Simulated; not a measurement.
# H2MoO3S: inputs that go wrong

Aim: try 3 inputs for H2MoO3S as typed, read how each ends, and find what has to change.

The runs use an electronic-structure code, Gaussian basis; the settings change from run to run.

### 1 The molecule

An earlier PBE0-D4 in a triple-zeta def2 set relaxation fixed the geometry. Mo takes a core potential in def2 sets; no spin-orbit term is included.

7 atoms, charge 0, spin multiplicity 1.

Atoms are counted from 1 here; the program's logs count them from 0.

Bond lengths: O1–Mo2 1.669 Å, Mo2–O3 1.866 Å, Mo2–O4 1.866 Å, Mo2–S5 2.112 Å, O3–H6 0.961 Å, O4–H7 0.961 Å. Angles: O1–Mo2–O3 109.7°, O1–Mo2–O4 109.7°, O1–Mo2–S5 109.2°, O3–Mo2–O4 110.2°, O3–Mo2–S5 109.0°, O4–Mo2–S5 109.0°, Mo2–O3–H6 122.1°, Mo2–O4–H7 122.1°.

### 2 Attempt 1

in.yaml reads:

```yaml
crystal:
  periodic: [false, false, false]
  atoms:
    - {symbol: O, position_ang: [-1.367204, -1.102141, 0.124714]}
    - {symbol: Mo, position_ang: [-0.282566, 0.166253, 0.112672]}
    - {symbol: O, position_ang: [1.137619, -0.208364, 1.263446]}
    - {symbol: O, position_ang: [0.348232, 0.439227, -1.622009]}
    - {symbol: S, position_ang: [-1.255759, 1.920573, 0.772644]}
    - {symbol: H, position_ang: [1.281572, -1.085691, 1.629234]}
    - {symbol: H, position_ang: [0.199308, -0.197858, -2.326401]}
basis:
  gaussian: {orbitals: STO-3G}
magnetization: {spin_polarized: true, initial_magnetization: 2}
hamiltonian: {xc: {name: PBE1PBE}, pseudopotentials: {relativity: scalar}}
output: {forces: true}
```

Started as:

```sh
$ dft run in.yaml --threads 4 --pin off --events-out ev --progress --plain --max-ram 10444MiB
```

What it wrote:

```text
Error: YAML parse error: error: line 14 column 19: hamiltonian.xc: no functional is named "PBE1PBE"; the names, which are not case-sensitive, are SVWN5, SPW92, PBE, PBE0, PBEsol, revPBE, revPBE0, RPBE, rPW86-PBE, HSE06, wPBEh, LC-wPBE, HISS, HF, BLYP, B3LYP, B3LYP5, BHLYP, CAM-B3LYP, r2SCAN, r2SCANh, r2SCAN0, r2SCAN50, B97, wB97, wB97X, wB97X-V, B97M-V, wB97M-V, B2PLYP, B2GP-PLYP, PBE0-DH, PBE-QIDH
  --> <input>:14:19
   |
12 |   gaussian: {orbitals: STO-3G}
13 | magnetization: {spin_polarized: true, initial_magnetization: 2}
14 | hamiltonian: {xc: {name: PBE1PBE}, pseudopotentials: {relativity: scalar}}
   |                   ^ hamiltonian.xc: no functional is named "PBE1PBE"; the names, which are not case-sensitive, are SVWN5, SPW92, PBE, PBE0, PBEsol, revPBE, revPBE0, RPBE, rPW86-PBE, HSE06, wPBEh, LC-wPBE, HISS, HF, BLYP, B3LYP, B3LYP5, BHLYP, CAM-B3LYP, r2SCAN, r2SCANh, r2SCAN0, r2SCAN50, B97, wB97, wB97X, wB97X-V, B97M-V, wB97M-V, B2PLYP, B2GP-PLYP, PBE0-DH, PBE-QIDH
15 | output: {forces: true}
   |
```

It took 0.05 s on 4 threads of Arm Neoverse V2, shared host.

Diagnosis: The program refused the input. The method's name isn't one that the program takes here. It also asks for charge 0 and multiplicity 3, another species or state than the molecule above. To mend it, name a functional that the program knows, and set charge and spin to those of the species named.

### 3 Attempt 2

in.yaml reads:

```yaml
crystal:
  periodic: [false, false, false]
  atoms:
    - {symbol: O, position_ang: [-1.362306, -0.955001, 0.122940]}
    - {symbol: Mo, position_ang: [-0.375899, 0.104450, 0.021509]}
    - {symbol: O, position_ang: [1.238664, -0.174736, 1.249938]}
    - {symbol: O, position_ang: [0.336990, 0.546491, -1.717552]}
    - {symbol: S, position_ang: [-1.172130, 1.883218, 0.988547]}
    - {symbol: H, position_ang: [1.460656, -1.276290, 1.429519]}
    - {symbol: H, position_ang: [0.228801, -0.187088, -2.235508]}
basis:
  gaussian: {orbitals: def2-TZVPP}
hamiltonian: {xc: {name: SPW92}}
relax: {f_tol: 0.0001, max_steps: 1}
output: {forces: true}
```

The command is unchanged.

What it wrote:

```text
Functional definition: SPW92
  name "SPW92"
  cite "Dirac, Proc. Camb. Phil. Soc. 26, 376 (1930) doi:10.1017/S0305004100016108"
  cite "Slater, Phys. Rev. 81, 385 (1951) doi:10.1103/PhysRev.81.385"
  cite "Perdew & Wang, Phys. Rev. B 45, 13244 (1992) doi:10.1103/PhysRevB.45.13244"
  exchange = slater_x
  correlation = pw_c
1154 factors; their error is unknown
mean field evaluation 1: about -18768.2845 eV, gradient 1.1e2 eV
mean field evaluation 2: about -18548.9206 eV, gradient 3.2e2 eV
mean field evaluation 4: about -18779.6496 eV, gradient 5.6e1 eV
mean field evaluation 8: about -18786.7158 eV, gradient 3.3e0 eV
mean field evaluation 16: about -18786.7374 eV, gradient 4.5e-3 eV
mean field -18786.73737078 eV, -690.3998642681 hartree, gradient 2.5e-5 eV, S^2 0.000000; 0 other end points of the search recorded, 0 dependent functions left out
the calculation of the forces begins
reference -18786.73743066 eV, -690.3998664688 hartree; 28, 28 occupied and 191, 191 virtual orbitals, 1154 factors
relax step   1: F+E_penalty+E_count = -18786.73737078 eV  Δ(F+E_penalty+E_count) = +0.000e0 eV  max|allowed force component| = 1.719e1 eV/Å  Δτ_max = 0.0000 Å  (36 SCF iters, accepted)
Error: geometry relaxation did not converge after 1 steps: max|allowed force component| = 1.72e1 eV/Å (threshold 1.0e-4). Raise `relax.max_steps` over both its present limit and 1, loosen `relax.f_tol`, or start from a geometry closer to equilibrium. Where this run's directory can be resumed (`checkpoint.write`), a resume goes on for up to `relax.max_steps` more
```

It took 1.4 s on 4 threads of Arm Neoverse V2, shared host.

What is wrong: It stopped unconverged. The relaxation is allowed too few steps for its threshold. The start was also shaken off the relaxed geometry, so there is far to go. To mend it, raise relax.max_steps.

### 4 Attempt 3

in.yaml reads:

```yaml
crystal:
  periodic: [false, false, false]
  atoms:
    - {symbol: O, position_ang: [-1.367204, -1.102141, 0.124714]}
    - {symbol: Mo, position_ang: [-0.282566, 0.166253, 0.112672]}
    - {symbol: O, position_ang: [1.137619, -0.208364, 1.263446]}
    - {symbol: O, position_ang: [0.348232, 0.439227, -1.622009]}
    - {symbol: S, position_ang: [-1.255759, 1.920573, 0.772644]}
    - {symbol: H, position_ang: [1.281572, -1.085691, 1.629234]}
    - {symbol: H, position_ang: [0.199308, -0.197858, -2.326401]}
basis:
  gaussian: {orbitals: def2-SVP}
hamiltonian: {xc: {name: PBE0}, dispersion: d2}
```

Same command.

What it wrote:

```text
Error: YAML parse error: error: line 13 column 45: hamiltonian.dispersion: `d2` is not `none`, `rvv10`, `d3bj`, `d3bjatm`, `d4` or a map `{method: …, s8: …, a1: …, a2_bohr: …}` (numbers without units, a2 in bohr) or `{method: …, functional: …}`
  --> <input>:13:45
   |
11 | basis:
12 |   gaussian: {orbitals: def2-SVP}
13 | hamiltonian: {xc: {name: PBE0}, dispersion: d2}
   |                                             ^ hamiltonian.dispersion: `d2` is not `none`, `rvv10`, `d3bj`, `d3bjatm`, `d4` or a map `{method: …, s8: …, a1: …, a2_bohr: …}` (numbers without units, a2 in bohr) or `{method: …, functional: …}`
```

Run time: 0.05 s. Hardware: 4 threads of Arm Neoverse V2, shared host.

Diagnosis: The program refused the input. d2 isn't among the dispersion terms that the program offers. To mend it, name d3bj, d3bjatm, d4 or rvv10, or leave the key out.

### 5 Summary

| attempt | level | ended | cause | time |
| --- | --- | --- | --- | --- |
| 1 | PBE1PBE/STO-3G | refused | the method's name isn't one that the program takes here | 0.05 s |
| 2 | SPW92/def2-TZVPP | not converged | the relaxation is allowed too few steps for its threshold | 1.4 s |
| 3 | PBE0/def2-SVP | refused | d2 isn't among the dispersion terms that the program offers | 0.05 s |

2 refused, 1 not converged. A refusal costs next to no computing time.
